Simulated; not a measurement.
# CO on a SiC(100) slab cut from the P6_3mc phase: a line through a two-coordinate scan

One line of a two-coordinate grid on CO on a SiC(100) slab cut from the P6_3mc phase (16 atoms of substrate and one adsorbate in a 2 × 1 cell): tilt of the C17-O18 axis from the surface normal is varied, at azimuth of the C17-O18 axis from the first surface vector = 0°.

Program: an electronic-structure code. Level of theory: DFT PBE, scalar-relativistic, plane waves, PAW. These are calculated values, not measurements.

21 further runs of the same task are left out: 1 that didn't finish, 20 set aside as unsound or not needed. Runs told in other sessions of the task aren't counted.

## 1. The starting structure

It takes space group P1 (No. 1, triclinic). Conventional cell: a = 5.074 Å, b = 6.184 Å, c = 21.469 Å, α = 90.00°, β = 90.00°, γ = 90.00°. Si (site symmetry 1) has 3 C at 1.89 to 1.91 Å in its first shell of neighbours. C (site symmetry 1) has 3 Si at 1.89 to 1.91 Å in its first shell of neighbours. Si (site symmetry 1) is surrounded by 4 C at 1.89 to 1.99 Å. Around C (site symmetry 1) lie 4 Si at 1.89 to 1.98 Å. Only part of the 18 independent sites is listed.

As a file:

```
CELL_PARAMETERS angstrom
6.18403 0.00000 0.00000
0.00000 5.07382 0.00000
0.00000 0.00000 21.46869
ATOMIC_POSITIONS crystal
Si 0.00000 0.99544 0.18632
Si 0.50000 0.99544 0.18632
C 0.00000 0.61956 0.18632
C 0.50000 0.61956 0.18632
Si 0.25000 0.49544 0.22789
Si 0.75000 0.49544 0.22789
C 0.25000 0.11956 0.22789
C 0.75000 0.11956 0.22789
Si 0.25000 0.99367 0.31501
Si 0.75000 0.99367 0.31501
C 0.25000 0.62504 0.31534
C 0.75000 0.62504 0.31534
Si 0.00000 0.46505 0.34047
Si 0.50000 0.46505 0.34047
C 0.00000 0.12382 0.34789
C 0.50000 0.12382 0.34789
C 0.91667 0.73797 0.39680
O 0.91667 0.73797 0.45083
```

This is the geometry of the first run shown, built on a cell relaxed beforehand with the same method.

## 2. The scan

Atoms count from 1 in the order of the input.

CO stands on one site of a rigid substrate at a fixed height and bond length while its axis is turned; the height is held at 1.05 Å.

First coordinate, tilt of the C17-O18 axis from the surface normal: 7 values from 0 to 90 °. Second coordinate, azimuth of the C17-O18 axis from the first surface vector: 12 values from 0 to 330 °, periodic.

Nothing else is relaxed. Points are written as (first, second).

## 3. Grid point (0°, 0°)

The cell repeats along c, and a dipole correction in the vacuum removes the field between the copies.

Contents of input.yaml:

```yaml
crystal:
  lattice:
    - [6.1840294415, 0.0, 0.0]
    - [0.0, 5.0738209075, 0.0]
    - [0.0, 0.0, 21.4686852809]
  atoms:
    - { symbol: Si, position: [0.0, 0.9954360492, 0.1863178834] }
    - { symbol: Si, position: [0.5, 0.9954360492, 0.1863178834] }
    - { symbol: C, position: [0.0, 0.6195639508, 0.1863178834] }
    - { symbol: C, position: [0.5, 0.6195639508, 0.1863178834] }
    - { symbol: Si, position: [0.25, 0.4954360492, 0.2278941492] }
    - { symbol: Si, position: [0.75, 0.4954360492, 0.2278941492] }
    - { symbol: C, position: [0.25, 0.1195639508, 0.2278941492] }
    - { symbol: C, position: [0.75, 0.1195639508, 0.2278941492] }
    - { symbol: Si, position: [0.25, 0.9936728878, 0.3150105301] }
    - { symbol: Si, position: [0.75, 0.9936728878, 0.3150105301] }
    - { symbol: C, position: [0.25, 0.6250368238, 0.3153399377] }
    - { symbol: C, position: [0.75, 0.6250368238, 0.3153399377] }
    - { symbol: Si, position: [0.0, 0.4650509809, 0.3404703165] }
    - { symbol: Si, position: [0.5, 0.4650509809, 0.3404703165] }
    - { symbol: C, position: [0.0, 0.1238203066, 0.3478874082] }
    - { symbol: C, position: [0.5, 0.1238203066, 0.3478874082] }
    - { symbol: C, position: [0.9166666667, 0.7379693704, 0.3967958526] }
    - { symbol: O, position: [0.9166666667, 0.7379693704, 0.4508280388] }
basis:
  ecutwfc: 420
kpoints:
  mp_grid: { grid: [5, 5, 1] }
hamiltonian:
  xc: pbe
  pseudopotentials: { kind: paw, paw: { folder: soft_1 } }
scf:
  occupations: { method: gaussian, width: 0.05 }
output:
  forces: true
  eigenvalues: true
efield:
  axis: 3
  dipole_correction: true
  ramp_width: 0.04
```

Started as:

```sh
> dft run input.yaml --threads 1 --pin off --max-ram 3072MiB --backend cpu --events-out ev --progress --plain --runs-dir out
```

The program printed, cut to the lines that bear on the results:

```text
Warning: RAYON_NUM_THREADS=1 ignored (pool sized by the plan → 1); use --threads N
[...]
Pseudopotentials: kind: paw
Pseudopotential: Si, paw, valence charge 4, recommended cutoff 420 eV (normal), <dir>
Pseudopotential: C, paw, valence charge 4, recommended cutoff 420 eV (normal), <dir>
Pseudopotential: O, paw, valence charge 6, recommended cutoff 420 eV (normal), <dir>
Functional definition: PBE
[...]
Crystal: 18 atoms, lattice volume = 673.616 Å³
Basis set: ecut = 420 eV, 13239 PW (Γ), exchange–correlation on 90×72×288 points (8 copies of the dense FFT grid, shifted against one another)
Bands: 55, of which v1, the nominal top of the filled ones, is band 37 counted from 1 (36 counted from 0)
Symmetry: 1 space group operations
Space group: P1 (ITA 1), of the structure as read, at distance tolerance 8.8e-5 Å
k-points: 13 of 25 (time reversal used)
[...]
SCF iter   1: F=—  HF=-7920.754381 eV  |F-HF|=—  |Δ(HF+E_count)|=         —  Δρ=8.13e-2  dr2=6.51e1  ethr=3.10e-3  p=-0.000 e·Å  D=-5.91e-8 V/Å  ΔV_dip=0.00 eV  dr2_dipole=8.98e-2  V_vac-E_F(+/−)=8.04/8.04 eV  ⟨swp⟩=9.5  Hψ=4616  notcnv=0  defer=52
[...]
SCF iter  14: F=-7902.386257 eV  HF=-7902.386257 eV  |F-HF|=1.03e-7  |Δ(HF+E_count)|=   3.14e-8  Δρ=2.16e-6  dr2=9.55e-8  ethr=1.35e-10  p=-0.036 e·Å  D=-9.74e-3 V/Å  ΔV_dip=0.21 eV  dr2_dipole=2.59e-8  V_vac-E_F(+/−)=5.13/4.92 eV  ⟨swp⟩=28.5  Hψ=6623  notcnv=0
[...]
SCF converged after 14 iterations
Free energy (F): -7902.386257 eV
[...]
E sigma→0 (E₀):  -7902.386257 eV
Fermi energy:    -0.920315 eV
Dipole field:    D = -0.009617 V/Å  (p = -0.035802 e·Å, saw-weighted, corrected)
Work function:   Φ+ = 5.1242 eV   Φ− = 4.9178 eV
Levels:          The Fermi level and band energies are counted from a zero that moves with the ramp; work functions are not
[...]
--- Forces (eV/Å), atoms counted from 1 ---
  atom   1  Si     0.02093809    -2.19733642     2.19561175
  atom   2  Si    -0.02079659    -2.19782467     1.83939617
  atom   3  C     -0.04959207     1.20464726     1.49081505
  atom   4  C      0.03094355     1.28249422     1.33966282
  atom   5  Si     0.19420223     0.88076871    -2.58692935
  atom   6  Si    -0.43293483     0.95794873    -2.84170394
  atom   7  C     -0.11448989     0.20140830    -0.83312965
  atom   8  C      0.05156863     0.06878486    -0.90295417
[...]
--- Band table (eV; the first three rows and the last of 13) ---
[...]
```

It took 60 s on 1 thread of Intel Xeon Platinum 8488C (Sapphire Rapids), shared host; peak memory 0.89 GiB.

Read from this run: gap on the mesh 0.65 eV (a mesh can miss band crossings, so it may be none); dipole along +c -0.036 e·Å per cell.

## 4. The run at (15°, 0°)

input.yaml: that of step 3 with these lines changed.

```diff
@@ -23,3 +23,3 @@
     - { symbol: C, position: [0.9166666667, 0.7379693704, 0.3967958526] }
-    - { symbol: O, position: [0.9166666667, 0.7379693704, 0.4508280388] }
+    - { symbol: O, position: [0.965215933, 0.7379693704, 0.4489869367] }
 basis:
```

Started as:

```sh
> dft run input.yaml --threads 1 --pin off --max-ram 3072MiB --backend cpu --events-out ev --progress --plain --runs-dir out
```

The program printed, cut to the lines that bear on the results:

```text
Warning: RAYON_NUM_THREADS=1 ignored (pool sized by the plan → 1); use --threads N
[...]
Pseudopotentials: kind: paw
Pseudopotential: Si, paw, valence charge 4, recommended cutoff 420 eV (normal), <dir>
Pseudopotential: C, paw, valence charge 4, recommended cutoff 420 eV (normal), <dir>
Pseudopotential: O, paw, valence charge 6, recommended cutoff 420 eV (normal), <dir>
Functional definition: PBE
[...]
Crystal: 18 atoms, lattice volume = 673.616 Å³
Basis set: ecut = 420 eV, 13239 PW (Γ), exchange–correlation on 90×72×288 points (8 copies of the dense FFT grid, shifted against one another)
Bands: 55, of which v1, the nominal top of the filled ones, is band 37 counted from 1 (36 counted from 0)
Symmetry: 1 space group operations
Space group: P1 (ITA 1), of the structure as read, at distance tolerance 8.8e-5 Å
k-points: 13 of 25 (time reversal used)
[...]
SCF converged after 14 iterations
Free energy (F): -7901.909243 eV
[...]
E sigma→0 (E₀):  -7901.909243 eV
Fermi energy:    -0.857330 eV
Dipole field:    D = -0.003068 V/Å  (p = -0.011423 e·Å, saw-weighted, corrected)
Work function:   Φ+ = 4.9788 eV   Φ− = 4.9129 eV
Levels:          The Fermi level and band energies are counted from a zero that moves with the ramp; work functions are not
[...]
--- Forces (eV/Å), atoms counted from 1 ---
  atom   1  Si     0.00754249    -2.16262794     2.20861118
  atom   2  Si    -0.01310846    -2.19886316     1.78414053
  atom   3  C     -0.04485171     1.17941227     1.48480482
  atom   4  C     -0.01466988     1.30032156     1.32792579
  atom   5  Si     0.16805661     0.85360013    -2.61387184
  atom   6  Si    -0.52203636     0.93048878    -2.75770695
  atom   7  C     -0.13740010     0.20174433    -0.80012227
  atom   8  C      0.06057904     0.05621949    -0.92713123
[...]
--- Band table (eV; the first three rows and the last of 13) ---
[...]
```

It took 63 s on 1 thread of Intel Xeon Platinum 8488C (Sapphire Rapids), shared host; peak memory 0.88 GiB.

From the log: gap on the mesh 0.59 eV (a mesh can miss band crossings, so it may be none); dipole along +c -0.011 e·Å per cell.

## 5. The run at (30°, 0°)

input.yaml: that of step 4 with these lines changed.

```diff
@@ -23,3 +23,3 @@
     - { symbol: C, position: [0.9166666667, 0.7379693704, 0.3967958526] }
-    - { symbol: O, position: [0.965215933, 0.7379693704, 0.4489869367] }
+    - { symbol: O, position: [1.010456647, 0.7379693704, 0.4435890985] }
 basis:
```

Started as:

```sh
> dft run input.yaml --threads 1 --pin off --max-ram 3072MiB --backend cpu --events-out ev --progress --plain --runs-dir out
```

The program printed, cut to the lines that bear on the results:

```text
[...]
SCF converged after 14 iterations
Free energy (F): -7901.387521 eV
[...]
E sigma→0 (E₀):  -7901.387521 eV
Fermi energy:    -0.867583 eV
Dipole field:    D = 0.006180 V/Å  (p = 0.023005 e·Å, saw-weighted, corrected)
Work function:   Φ+ = 4.8702 eV   Φ− = 5.0029 eV
Levels:          The Fermi level and band energies are counted from a zero that moves with the ramp; work functions are not
[...]
--- Forces (eV/Å), atoms counted from 1 ---
  atom   1  Si    -0.01578131    -2.12560437     2.20653733
  atom   2  Si     0.00239384    -2.22710374     1.72706877
  atom   3  C     -0.01573931     1.16212293     1.46866996
  atom   4  C     -0.08481706     1.34135624     1.31729537
  atom   5  Si     0.15173845     0.82242616    -2.64430556
  atom   6  Si    -0.57087199     0.85356360    -2.61026804
  atom   7  C     -0.14945146     0.20652484    -0.76754741
  atom   8  C      0.07450023     0.07925897    -0.93920559
[...]
--- Band table (eV; the first three rows and the last of 13) ---
[...]
```

Wall time 59 s (1 thread of Intel Xeon Platinum 8488C (Sapphire Rapids), shared host); peak memory 0.88 GiB.

From the log: gap on the mesh 0.41 eV (a mesh can miss band crossings, so it may be none); dipole along +c 0.023 e·Å per cell.

## 6. Point (45°, 0°)

input.yaml: that of step 5 with these lines changed.

```diff
@@ -23,3 +23,3 @@
     - { symbol: C, position: [0.9166666667, 0.7379693704, 0.3967958526] }
-    - { symbol: O, position: [1.010456647, 0.7379693704, 0.4435890985] }
+    - { symbol: O, position: [1.0493057289, 0.7379693704, 0.4350023779] }
 basis:
```

Started as:

```sh
> dft run input.yaml --threads 1 --pin off --max-ram 3072MiB --backend cpu --events-out ev --progress --plain --runs-dir out
```

The program printed, cut to the lines that bear on the results:

```text
Warning: RAYON_NUM_THREADS=1 ignored (pool sized by the plan → 1); use --threads N
[...]
Pseudopotentials: kind: paw
Pseudopotential: Si, paw, valence charge 4, recommended cutoff 420 eV (normal), <dir>
Pseudopotential: C, paw, valence charge 4, recommended cutoff 420 eV (normal), <dir>
Pseudopotential: O, paw, valence charge 6, recommended cutoff 420 eV (normal), <dir>
Functional definition: PBE
[...]
Crystal: 18 atoms, lattice volume = 673.616 Å³
Basis set: ecut = 420 eV, 13239 PW (Γ), exchange–correlation on 90×72×288 points (8 copies of the dense FFT grid, shifted against one another)
Bands: 55, of which v1, the nominal top of the filled ones, is band 37 counted from 1 (36 counted from 0)
Symmetry: 1 space group operations
Space group: P1 (ITA 1), of the structure as read, at distance tolerance 8.8e-5 Å
k-points: 13 of 25 (time reversal used)
[...]
SCF converged after 14 iterations
Free energy (F): -7900.938606 eV
[...]
E sigma→0 (E₀):  -7900.938606 eV
Entropy (-TS):   -0.000000 eV (-0.000 meV/atom)
Fermi energy:    -0.902557 eV
Dipole field:    D = 0.011414 V/Å  (p = 0.042489 e·Å, saw-weighted, corrected)
Work function:   Φ+ = 4.8305 eV   Φ− = 5.0756 eV
Levels:          The Fermi level and band energies are counted from a zero that moves with the ramp; work functions are not
[...]
--- Forces (eV/Å), atoms counted from 1 ---
  atom   1  Si    -0.03902181    -2.12869443     2.16326136
  atom   2  Si     0.02114706    -2.25499003     1.73533355
  atom   3  C      0.02203768     1.18087894     1.45042518
  atom   4  C     -0.09034573     1.36974386     1.31681350
  atom   5  Si     0.14355359     0.81921662    -2.58704551
  atom   6  Si    -0.48908445     0.74097299    -2.54152862
  atom   7  C     -0.11517528     0.21933489    -0.79295196
  atom   8  C      0.07100956     0.11784665    -0.92449176
[...]
--- Band table (eV; the first three rows and the last of 13) ---
[...]
```

Run time: 80 s. Hardware: 1 thread of Intel Xeon Platinum 8488C (Sapphire Rapids), shared host; peak memory 0.88 GiB.

Read from this run: gap on the mesh 0.36 eV (a mesh can miss band crossings, so it may be none); dipole along +c 0.042 e·Å per cell.

## 7. Point (60°, 0°)

input.yaml: that of step 6 with these lines changed.

```diff
@@ -23,3 +23,3 @@
     - { symbol: C, position: [0.9166666667, 0.7379693704, 0.3967958526] }
-    - { symbol: O, position: [1.0493057289, 0.7379693704, 0.4350023779] }
+    - { symbol: O, position: [1.0791156779, 0.7379693704, 0.4238119457] }
 basis:
```

Started as:

```sh
> dft run input.yaml --threads 1 --pin off --max-ram 3072MiB --backend cpu --events-out ev --progress --plain --runs-dir out
```

The program printed, cut to the lines that bear on the results:

```text
[...]
SCF converged after 14 iterations
Free energy (F): -7900.547088 eV
[...]
E sigma→0 (E₀):  -7900.547088 eV
Fermi energy:    -0.885480 eV
Dipole field:    D = 0.013333 V/Å  (p = 0.049633 e·Å, saw-weighted, corrected)
Work function:   Φ+ = 4.7796 eV   Φ− = 5.0658 eV
Levels:          The Fermi level and band energies are counted from a zero that moves with the ramp; work functions are not
[...]
--- Forces (eV/Å), atoms counted from 1 ---
  atom   1  Si    -0.03646616    -2.17108576     2.11082198
  atom   2  Si     0.03100875    -2.25462982     1.79891614
  atom   3  C      0.03015125     1.21715731     1.44531657
  atom   4  C     -0.00898153     1.34264890     1.32883278
  atom   5  Si     0.15988548     0.84446262    -2.47975342
  atom   6  Si    -0.31901837     0.69245543    -2.65205844
  atom   7  C     -0.07233994     0.22421351    -0.83904427
  atom   8  C      0.05494833     0.11560062    -0.89719815
[...]
--- Band table (eV; the first three rows and the last of 13) ---
[...]
```

It took 60 s on 1 thread of Intel Xeon Platinum 8488C (Sapphire Rapids), shared host; peak memory 0.89 GiB.

From the log: gap on the mesh 0.49 eV (a mesh can miss band crossings, so it may be none); dipole along +c 0.050 e·Å per cell.

## 8. Point (75°, 0°)

input.yaml: that of step 7 with these lines changed.

```diff
@@ -23,3 +23,3 @@
     - { symbol: C, position: [0.9166666667, 0.7379693704, 0.3967958526] }
-    - { symbol: O, position: [1.0791156779, 0.7379693704, 0.4238119457] }
+    - { symbol: O, position: [1.0978549953, 0.7379693704, 0.4107804115] }
 basis:
```

Started as:

```sh
> dft run input.yaml --threads 1 --pin off --max-ram 3072MiB --backend cpu --events-out ev --progress --plain --runs-dir out
```

The program printed, cut to the lines that bear on the results:

```text
[...]
SCF converged after 14 iterations
Free energy (F): -7899.988121 eV
[...]
E sigma→0 (E₀):  -7899.988121 eV
Fermi energy:    -0.836833 eV
Dipole field:    D = 0.015269 V/Å  (p = 0.056842 e·Å, saw-weighted, corrected)
Work function:   Φ+ = 4.7040 eV   Φ− = 5.0318 eV
Levels:          The Fermi level and band energies are counted from a zero that moves with the ramp; work functions are not
[...]
--- Forces (eV/Å), atoms counted from 1 ---
  atom   1  Si    -0.01622294    -2.20883632     2.08206462
  atom   2  Si     0.03259541    -2.24959776     1.83777015
  atom   3  C      0.01237212     1.23623890     1.45718492
  atom   4  C      0.05355395     1.30271009     1.33503318
  atom   5  Si     0.22506975     0.85057935    -2.45168407
  atom   6  Si    -0.16865640     0.70110756    -2.80091041
  atom   7  C     -0.06357722     0.22422832    -0.84621162
  atom   8  C      0.04066598     0.09749633    -0.87049618
[...]
--- Band table (eV; the first three rows and the last of 13) ---
[...]
```

Wall time 71 s (1 thread of Intel Xeon Platinum 8488C (Sapphire Rapids), shared host); peak memory 0.89 GiB.

This gives gap on the mesh 0.58 eV (a mesh can miss band crossings, so it may be none); dipole along +c 0.057 e·Å per cell.

## 9. Point (90°, 0°)

input.yaml: that of step 8 with these lines changed.

```diff
@@ -23,3 +23,3 @@
     - { symbol: C, position: [0.9166666667, 0.7379693704, 0.3967958526] }
-    - { symbol: O, position: [1.0978549953, 0.7379693704, 0.4107804115] }
+    - { symbol: O, position: [1.1042466274, 0.7379693704, 0.3967958526] }
 basis:
```

Started as:

```sh
> dft run input.yaml --threads 1 --pin off --max-ram 3072MiB --backend cpu --events-out ev --progress --plain --runs-dir out
```

The program printed, cut to the lines that bear on the results:

```text
[...]
SCF converged after 11 iterations
Free energy (F): -7898.873453 eV
[...]
E sigma→0 (E₀):  -7898.873453 eV
Fermi energy:    -0.809840 eV
Dipole field:    D = 0.016101 V/Å  (p = 0.059939 e·Å, saw-weighted, corrected)
Work function:   Φ+ = 4.6703 eV   Φ− = 5.0160 eV
Levels:          The Fermi level and band energies are counted from a zero that moves with the ramp; work functions are not
[...]
--- Forces (eV/Å), atoms counted from 1 ---
  atom   1  Si     0.00358527    -2.22040123     2.07806683
  atom   2  Si     0.03469486    -2.23368621     1.81829416
  atom   3  C     -0.01983325     1.22750991     1.47501685
  atom   4  C      0.06900522     1.27908233     1.31215480
  atom   5  Si     0.32758673     0.78282196    -2.51123305
  atom   6  Si    -0.09471183     0.74862604    -2.87809485
  atom   7  C     -0.08758666     0.23063895    -0.81434999
  atom   8  C      0.02794296     0.08267403    -0.86209675
[...]
--- Band table (eV; the first three rows and the last of 13) ---
[...]
```

It took 82 s on 1 thread of Intel Xeon Platinum 8488C (Sapphire Rapids), shared host; peak memory 0.9 GiB.

From the log: gap on the mesh 0.51 eV (a mesh can miss band crossings, so it may be none); dipole along +c 0.060 e·Å per cell.

## 10. Results

```
tilt of the C17-O18 axis from the surface normal (°)  step  energy (eV)  slope (eV per °)  band gap on the k-mesh (eV)  dipole moment (e·Å)
                                                   0     3         0.00             0.028                         0.65               −0.036
                                                  15     4         0.48             0.035                         0.59               −0.011
                                                  30     5         1.00             0.034                         0.41                0.023
                                                  45     6         1.45             0.026                         0.36                0.043
                                                  60     7         1.84             0.028                         0.49                0.050
                                                  75     8         2.40             0.051                         0.58                0.057
                                                  90     9         3.51             0.104                         0.51                0.060
```

Energies count from the lowest point of the line. Slopes come from the forces (and the stress, where the cell changes), not from differences of energies.

In words: The energy is lowest at the end of the line, 0°, so the minimum along this coordinate may lie outside the range. The highest point computed, at 90°, lies 3.51 eV above the lowest. This is one cut through a surface in two coordinates; the map's lowest point lies off it.

The gaps are Kohn-Sham values of a semilocal functional, not quasiparticle or optical gaps. Such gaps usually fall short of the measured ones.
